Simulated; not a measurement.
# AlN with one N vacancy: an atom moving towards a vacancy

How does the energy of AlN with one N vacancy (15 atoms in the cell, cell charge +3) change over two coordinates at once? A grid of runs gives the map.

Method: DFT LDA, scalar-relativistic, plane waves, PAW.

2 further runs of the same task are left out: 2 set aside as unsound or not needed.

## 1. The system as given

The structure is cubic, space group Fm-3m (No. 225). The conventional cell has a = 4.069 Å, b = 4.069 Å, c = 4.069 Å, α = 90.00°, β = 90.00°, γ = 90.00°. Around Al (site symmetry m-3m) lie 6 N at 2.03 Å. Around N (site symmetry m-3m) lie 6 Al at 2.03 Å.

Structure file:

```
Al N
1.0
     0.00000    2.03452    2.03452
     2.03452    0.00000    2.03452
     2.03452    2.03452    0.00000
Al N
1 1
Direct
  0.50000 0.50000 0.50000
  0.00000 0.00000 0.00000
```

Source of the structure: the Materials Project (structure only).

## 2. A first look at the start

File input.yaml:

```yaml
crystal:
  lattice:
    - [0.0, 2.034518, 2.034518]
    - [2.034518, 0.0, 2.034518]
    - [2.034518, 2.034518, 0.0]
  atoms:
    - { symbol: Al, position: [0.5, 0.5, 0.5] }
    - { symbol: "N", position: [0.0, 0.0, 0.0] }
basis:
  ecutwfc: 420
kpoints:
  mp_grid: { grid: [8, 8, 8] }
hamiltonian:
  xc: lda
  pseudopotentials: { kind: paw }
scf:
  occupations: { method: gaussian, width: 0.1 }
output:
  forces: true
  stress: true
  eigenvalues: true
```

Started as:

```bash
$ dft run input.yaml --threads 4 --pin off --max-ram 8192MiB --backend cpu --events-out ev --progress --plain --runs-dir out
```

The log of the run (excerpt; [...] marks lines left out):

```text
[...]
SCF converged after 6 iterations
Free energy (F): -889.637142 eV
[...]
E sigma→0 (E₀):  -889.637142 eV
Fermi energy:    12.813025 eV
[...]
--- Forces (eV/Å), atoms counted from 1 ---
  atom   1  Al     0.00000000     0.00000000     0.00000000
  atom   2  N     -0.00000000     0.00000000    -0.00000000
[...]
--- Stress (GPa, compression-positive) ---
      -10.972607      -0.000000      -0.000000
        0.000000     -10.972607       0.000000
       -0.000000       0.000000     -10.972607
  P = ⅓ Tr σ = -10.9726 GPa (-109.726 kbar)
--- Band table (eV; the first three rows and the last of 29) ---
  k-point 0: bands = ["-6.5595", "10.6675", "10.6675", "10.6675", "16.1478", "22.5792", "22.5792", "22.5792"]
[...]
```

Wall time 0.58 s (4 threads of Arm Neoverse N1, shared host); peak memory 0.24 GiB.

From the probe: pressure -11.0 GPa, largest force 0.00 eV/Å, gap on this mesh 4.29 eV. With stress or forces this large, a rough relaxation on a coarse mesh goes ahead of the careful one.

## 3. Rough relaxation on the coarse mesh

Edit input.yaml of step 2 so:

```diff
@@ -21 +21,6 @@
   eigenvalues: true
+relax:
+  adjacent_minimum: "off"
+  f_tol: 0.05
+  max_steps: 80
+  cell: { stress_tol: 0.5 }
```

Started as:

```bash
$ dft run input.yaml --threads 4 --pin off --max-ram 8192MiB --backend cpu --events-out ev --progress --plain --runs-dir out
```

The log of the run:

```text
Warning: RAYON_NUM_THREADS=4 ignored (pool sized by the plan → 4); use --threads N
Engine: dft, aarch64-unknown-linux-gnu
Pseudopotentials: kind: paw
Pseudopotential: Al, paw, valence charge 3, recommended cutoff 420 eV (normal), Al.paw
Pseudopotential: N, paw, valence charge 5, recommended cutoff 420 eV (normal), N.paw
Functional definition: SPW92
  exchange = slater_x
  correlation = pw_c
Crystal: 2 atoms, lattice volume = 16.843 Å³
Basis set: ecut = 420 eV, 331 PW (Γ)
Bands: 8, of which v1, the nominal top of the filled ones, is band 4 counted from 1 (3 counted from 0)
Symmetry: 48 space group operations
Space group: Fm-3m (ITA 225), of the structure as read, at distance tolerance 2.6e-5 Å
k-points: 29 of 512
Non-local potential: Al, projectors of the file, l = 0: 2, l = 1: 2, l = 2: 1
Non-local potential: N, projectors of the file, l = 0: 2, l = 1: 2, l = 2: 1
PAW form: soft (Blöchl's): semilocal exchange-correlation on the pseudo side does not see the compensation charge
PAW frozen core: Al, regenerated for the run's functional, and the local potential with it (the file was generated under x = pbe(κ = 0.804, μ = 0.2195149727645171), c = pbe(β = 0.06672455060314922))
PAW frozen core: N, regenerated for the run's functional, and the local potential with it (the file was generated under x = pbe(κ = 0.804, μ = 0.2195149727645171), c = pbe(β = 0.06672455060314922))
PAW one-centre angular grid: Al, 110 points (default); XC on 64 Gauss nodes
PAW one-centre angular grid: N, 110 points (default); XC on 64 Gauss nodes
Initial density: superposition of atomic densities (neutral atoms: chi_scale 0, normalization atom), corrected by the library's trained network
Initial wavefunctions: pseudopotential atomic-orbital guess
Functional: x = slater, c = lda
SCF iter   1: F=—  HF=-889.642220 eV  |F-HF|=—  |Δ(HF+E_count)|=         —  Δρ=9.20e-3  dr2=1.46e-2  ethr=1.77e-3  ⟨swp⟩=4.5  Hψ=1583  notcnv=0
preconditioner: auto → none  [insulator: Δε(μ)=4.160 eV  Ē_g=16.353 eV  σ=0.100 eV  W_gap=1.00  n_scr=0 (ndim 8)  ℏωp=25.6 eV  f_vac=0.000  D(μ)=0.00/eV (n_scr^D=0)  ε∞_Penn≈3.4]
SCF iter   2: F=—  HF=-889.637748 eV  |F-HF|=—  |Δ(HF+E_count)|=   4.47e-3  Δρ=4.52e-3  dr2=1.60e-3  ethr=1.82e-4  ⟨swp⟩=2.2  Hψ=538  notcnv=0
SCF iter   3: F=—  HF=-889.637217 eV  |F-HF|=—  |Δ(HF+E_count)|=   5.32e-4  Δρ=1.60e-3  dr2=1.65e-4  ethr=2.00e-5  ⟨swp⟩=2.5  Hψ=337  notcnv=0
SCF iter   4: F=—  HF=-889.637141 eV  |F-HF|=—  |Δ(HF+E_count)|=   7.54e-5  Δρ=1.72e-4  dr2=1.59e-6  ethr=2.06e-6  ⟨swp⟩=1.9  Hψ=309  notcnv=0
SCF iter   5: F=—  HF=-889.637142 eV  |F-HF|=—  |Δ(HF+E_count)|=   7.05e-7  Δρ=9.96e-6  dr2=6.05e-9  ethr=1.99e-8  ⟨swp⟩=2.1  Hψ=347  notcnv=0
SCF iter   6: F=-889.637142 eV  HF=-889.637142 eV  |F-HF|=1.25e-11  |Δ(HF+E_count)|=  9.74e-10  Δρ=6.23e-7  dr2=3.40e-11  ethr=7.56e-11  ⟨swp⟩=2.5  Hψ=929  notcnv=0
SCF 1 converged in 6 iterations: F = -889.637142 eV  dr2 = 3.40e-11
relax step   1: F+E_penalty+E_count = -889.63714194 eV  Δ(F+E_penalty+E_count) = +0.000e0 eV  max|allowed force component| = 3.221e-30 eV/Å  Δτ_max = 0.0000 Å  P = -10.973 GPa  Ω = 16.843 Å³  (6 SCF iters, dr2 threshold 1.00e-7 eV, accepted)
Crystal: 2 atoms, lattice volume = 16.499 Å³
Initial density: handed on by an earlier stage of this run
Initial wavefunctions: those handed on with the density
iter 1 solved again at ethr=4.35e-5 eV; its pass at ethr=3.10e-3 eV (dr2=3.48e-3 eV) is discarded
SCF iter   1: F=—  HF=-889.658024 eV  |F-HF|=—  |Δ(HF+E_count)|=         —  Δρ=4.57e-3  dr2=3.51e-3  ethr=4.35e-5  ⟨swp⟩=1.0  Hψ=1815  notcnv=0
preconditioner: auto → none  [insulator: Δε(μ)=4.549 eV  Ē_g=16.684 eV  σ=0.100 eV  W_gap=1.00  n_scr=0 (ndim 8)  ℏωp=25.9 eV  f_vac=0.000  D(μ)=0.00/eV (n_scr^D=0)  ε∞_Penn≈3.4]
SCF iter   2: F=—  HF=-889.656942 eV  |F-HF|=—  |Δ(HF+E_count)|=   1.08e-3  Δρ=1.81e-3  dr2=3.43e-4  ethr=4.35e-5  ⟨swp⟩=2.1  Hψ=327  notcnv=0
SCF iter   3: F=—  HF=-889.656813 eV  |F-HF|=—  |Δ(HF+E_count)|=   1.30e-4  Δρ=3.92e-4  dr2=1.34e-5  ethr=4.28e-6  ⟨swp⟩=2.5  Hψ=335  notcnv=0
SCF iter   4: F=—  HF=-889.656795 eV  |F-HF|=—  |Δ(HF+E_count)|=   1.70e-5  Δρ=2.04e-5  dr2=2.94e-8  ethr=2.50e-9  ⟨swp⟩=3.9  Hψ=1289  notcnv=0
SCF iter   5: F=-889.656795 eV  HF=-889.656795 eV  |F-HF|=5.63e-11  |Δ(HF+E_count)|=   1.20e-8  Δρ=1.96e-6  dr2=2.93e-10  ethr=3.67e-10  ⟨swp⟩=2.0  Hψ=697  notcnv=0
SCF 2 converged in 5 iterations: F = -889.656795 eV  dr2 = 2.93e-10
relax step   2: F+E_penalty+E_count = -889.65679548 eV  Δ(F+E_penalty+E_count) = -1.965e-2 eV  max|allowed force component| = 6.081e-31 eV/Å  Δτ_max = 0.0000 Å  P = -5.839 GPa  Ω = 16.499 Å³  energy of the carried Pulay correction = +1.543e-3 eV  (5 SCF iters, dr2 threshold 2.00e-7 eV, accepted)
Crystal: 2 atoms, lattice volume = 16.125 Å³
iter 1 solved again at ethr=5.50e-5 eV; its pass at ethr=3.10e-3 eV (dr2=4.40e-3 eV) is discarded
SCF iter   1: F=—  HF=-889.666605 eV  |F-HF|=—  |Δ(HF+E_count)|=         —  Δρ=5.23e-3  dr2=4.44e-3  ethr=5.50e-5  ⟨swp⟩=1.0  Hψ=1808  notcnv=0
preconditioner: auto → none  [insulator: Δε(μ)=4.781 eV  Ē_g=16.971 eV  σ=0.100 eV  W_gap=1.00  n_scr=0 (ndim 8)  ℏωp=26.2 eV  f_vac=0.000  D(μ)=0.00/eV (n_scr^D=0)  ε∞_Penn≈3.4]
SCF iter   2: F=—  HF=-889.665203 eV  |F-HF|=—  |Δ(HF+E_count)|=   1.40e-3  Δρ=1.99e-3  dr2=3.93e-4  ethr=5.50e-5  ⟨swp⟩=2.1  Hψ=331  notcnv=0
SCF iter   3: F=—  HF=-889.665048 eV  |F-HF|=—  |Δ(HF+E_count)|=   1.54e-4  Δρ=4.44e-4  dr2=1.67e-5  ethr=4.91e-6  ⟨swp⟩=2.4  Hψ=333  notcnv=0
SCF iter   4: F=—  HF=-889.665026 eV  |F-HF|=—  |Δ(HF+E_count)|=   2.23e-5  Δρ=2.37e-5  dr2=3.98e-8  ethr=2.50e-9  ⟨swp⟩=3.9  Hψ=1331  notcnv=0
SCF iter   5: F=-889.665026 eV  HF=-889.665026 eV  |F-HF|=7.13e-11  |Δ(HF+E_count)|=   2.06e-8  Δρ=2.24e-6  dr2=3.74e-10  ethr=4.97e-10  ⟨swp⟩=2.0  Hψ=719  notcnv=0
SCF 3 converged in 5 iterations: F = -889.665026 eV  dr2 = 3.74e-10
relax step   3: F+E_penalty+E_count = -889.66502581 eV  Δ(F+E_penalty+E_count) = -8.230e-3 eV  max|allowed force component| = 2.630e-31 eV/Å  Δτ_max = 0.0000 Å  P = +0.372 GPa  Ω = 16.125 Å³  energy of the carried Pulay correction = +3.260e-3 eV  (5 SCF iters, dr2 threshold 2.00e-7 eV, accepted)
Initial wavefunctions: pseudopotential atomic-orbital guess (no wavefunctions were taken with the density)
iter 1 solved again at ethr=2.06e-8 eV; its pass at ethr=3.10e-3 eV (dr2=1.65e-6 eV) is discarded
SCF iter   1: F=—  HF=-889.662320 eV  |F-HF|=—  |Δ(HF+E_count)|=         —  Δρ=2.82e-4  dr2=1.81e-6  ethr=2.06e-8  ⟨swp⟩=3.3  Hψ=2315  notcnv=0
preconditioner: auto → none  [insulator: Δε(μ)=4.710 eV  Ē_g=16.945 eV  σ=0.100 eV  W_gap=1.00  n_scr=0 (ndim 8)  ℏωp=26.2 eV  f_vac=0.000  D(μ)=0.00/eV (n_scr^D=0)  ε∞_Penn≈3.4]
SCF iter   2: F=—  HF=-889.662321 eV  |F-HF|=—  |Δ(HF+E_count)|=   3.86e-7  Δρ=1.34e-4  dr2=4.54e-7  ethr=2.06e-8  ⟨swp⟩=2.5  Hψ=334  notcnv=0
SCF iter   3: F=—  HF=-889.662321 eV  |F-HF|=—  |Δ(HF+E_count)|=   2.10e-7  Δρ=4.89e-5  dr2=7.58e-8  ethr=5.67e-9  ⟨swp⟩=2.0  Hψ=312  notcnv=0
SCF iter   4: F=-889.662321 eV  HF=-889.662321 eV  |F-HF|=7.89e-11  |Δ(HF+E_count)|=   1.64e-8  Δρ=3.06e-6  dr2=3.80e-10  ethr=2.50e-11  ⟨swp⟩=3.5  Hψ=1099  notcnv=0
SCF 4 converged in 4 iterations: F = -889.662321 eV  dr2 = 3.80e-10
relax step   4: F+E_penalty+E_count = -889.66232106 eV  Δ(F+E_penalty+E_count) = +2.705e-3 eV  max|allowed force component| = 4.109e-31 eV/Å  Δτ_max = 0.0000 Å  P = +0.110 GPa  Ω = 16.125 Å³  stress off target by 1.10e-1 GPa  SCF on the basis re-selected at this cell (its energy is not comparable with the rows above)  (4 SCF iters)
basis re-selected at this cell: Δ(F+E_penalty+E_count) = +2.705e-3 eV, ΔP = -0.263 GPa vs the last step (what re-selecting the basis moved, of the pressure what is left beyond the Pulay correction that the steps carried, after the strain that the cell walked since its last selection, with what the two solves' SCF thresholds leave and, on support functions, any second-order correction that the steps lacked; it is no measure of the basis error at this ecutwfc). This SCF's stress stands 1.10e-1 GPa from its target on what of the cell is left free (relax.cell.stress_tol is 5.00e-1 GPa) and its largest allowed force component is 4.11e-31 eV/Å (relax.f_tol is 5.00e-2 eV/Å): within both
SCF converged after 4 iterations
Free energy (F): -889.662321 eV
Harris-Foulkes:  -889.662321 eV  (|F-HF|=7.89e-11)
Internal energy: -889.662321 eV  (E = F + TS)
E sigma→0 (E₀):  -889.662321 eV
Fermi energy:    13.644500 eV
--- Per-component energies (eV) ---
  E_band       = 38.974634
  E_kinetic    = 163.687384
  E_local      = -167.626701  (includes V_loc(G=0)·N_el)
  E_nonlocal   = 56.400549
  E_hartree    = 60.536312
  E_xc         = -102.443968
  E_vxc        = -110.054337  (∫ρ·V_xc dr)
  E_paw        = -561.803279  (= ΣΔE_a)
  E_vpaw       = -24.504969  (= ΣTr[D̂ρ^β])
  E_aug_tail   = 0.000091  (compensation charges beyond the density's cutoff)
  E_ewald      = -338.548469
  E_core_change = 0.135761  (= ΣΔE_core)
  E_smearing   = -0.000000  (= −TS)
  E_closure    = -0.000000  (closes the sum)
  Σ components = -889.662321   (vs F -889.662321, Δ=0.00e0)
--- Forces (eV/Å), atoms counted from 1 ---
  atom   1  Al     0.00000000    -0.00000000    -0.00000000
  atom   2  N     -0.00000000     0.00000000    -0.00000000
  max |Σ_I F_I| component: 7.48e-31 eV/Å
--- Stress (GPa, compression-positive) ---
        0.109533      -0.000000      -0.000000
       -0.000000       0.109533      -0.000000
       -0.000000       0.000000       0.109533
  P = ⅓ Tr σ = 0.1095 GPa (1.095 kbar)
--- Band table (eV; the first three rows and the last of 29) ---
  k-point 0: bands = ["-6.3333", "11.2891", "11.2891", "11.2891", "17.3988", "23.3347", "23.3347", "23.3347"]
  k-point 1: bands = ["-6.0033", "9.8020", "11.0940", "11.0940", "18.1985", "22.2365", "23.7771", "23.7771"]
  k-point 2: bands = ["-5.0607", "6.9152", "10.6709", "10.6709", "18.3865", "22.5262", "23.6037", "23.6037"]
  k-point 28: bands = ["-1.6873", "5.4353", "5.4353", "7.2837", "19.4847", "22.0278", "22.0278", "23.6934"]
--- Relaxed structure (3 steps of the walk, 3 accepted, 1 SCFs on fresh bases) ---
  F+E_penalty+E_count = -889.66232106 eV   max|allowed force component| = 4.109e-31 eV/Å   (the final SCF, on the basis selected at the relaxed cell)
  cell:  # Å, volume = 16.1254 Å³
    - [-4.808757356045213e-34, 2.005212301849138, 2.005212301849138]
    - [2.005212301849138, -6.178138589885903e-34, 2.005212301849138]
    - [2.005212301849138, 2.005212301849138, -2.6432242420645874e-34]
  atoms:
    - { symbol: Al, position: [0.5, 0.5, 0.5] }
    - { symbol: N, position: [1.8932542689592528e-34, -1.6565974853393432e-34, -1.6565974853393394e-34] }
```

Wall time 1.6 s (4 threads of Arm Neoverse N1, shared host); peak memory 0.26 GiB.

Relaxation path:

```
step  E - E(step 1) (eV/cell)  largest force component (eV/Å)  pressure (GPa)  volume (Å³)
   1                   0.0000                          0.0000          -10.97        16.84
   2                  -0.0197                          0.0000           -5.84        16.50
   3                  -0.0279                          0.0000            0.37        16.13
   4                  -0.0252                          0.0000            0.11        16.13
```

Step 1 is the start. Step 4 repeats the geometry before it on a plane-wave basis chosen anew for that cell, so its energy need not be comparable with the rows above.

Lengths and angles in the start's conventional setting:

|  | before | after | change |
| --- | --- | --- | --- |
| a (Å) | 4.069 | 4.010 | -1.4 % |
| b (Å) | 4.069 | 4.010 | -1.4 % |
| c (Å) | 4.069 | 4.010 | -1.4 % |
| volume (Å³/atom) | 8.42 | 8.06 | -4.3 % |
| shortest distance (Å) | 2.035 | 2.005 | -1.4 % |
| space group (0.01 Å) | Fm-3m | Fm-3m | same |

Forces and stress were held to the start's 48 operations: a distortion of lower symmetry was not tested.

(Part 1 of 4 ends here.)
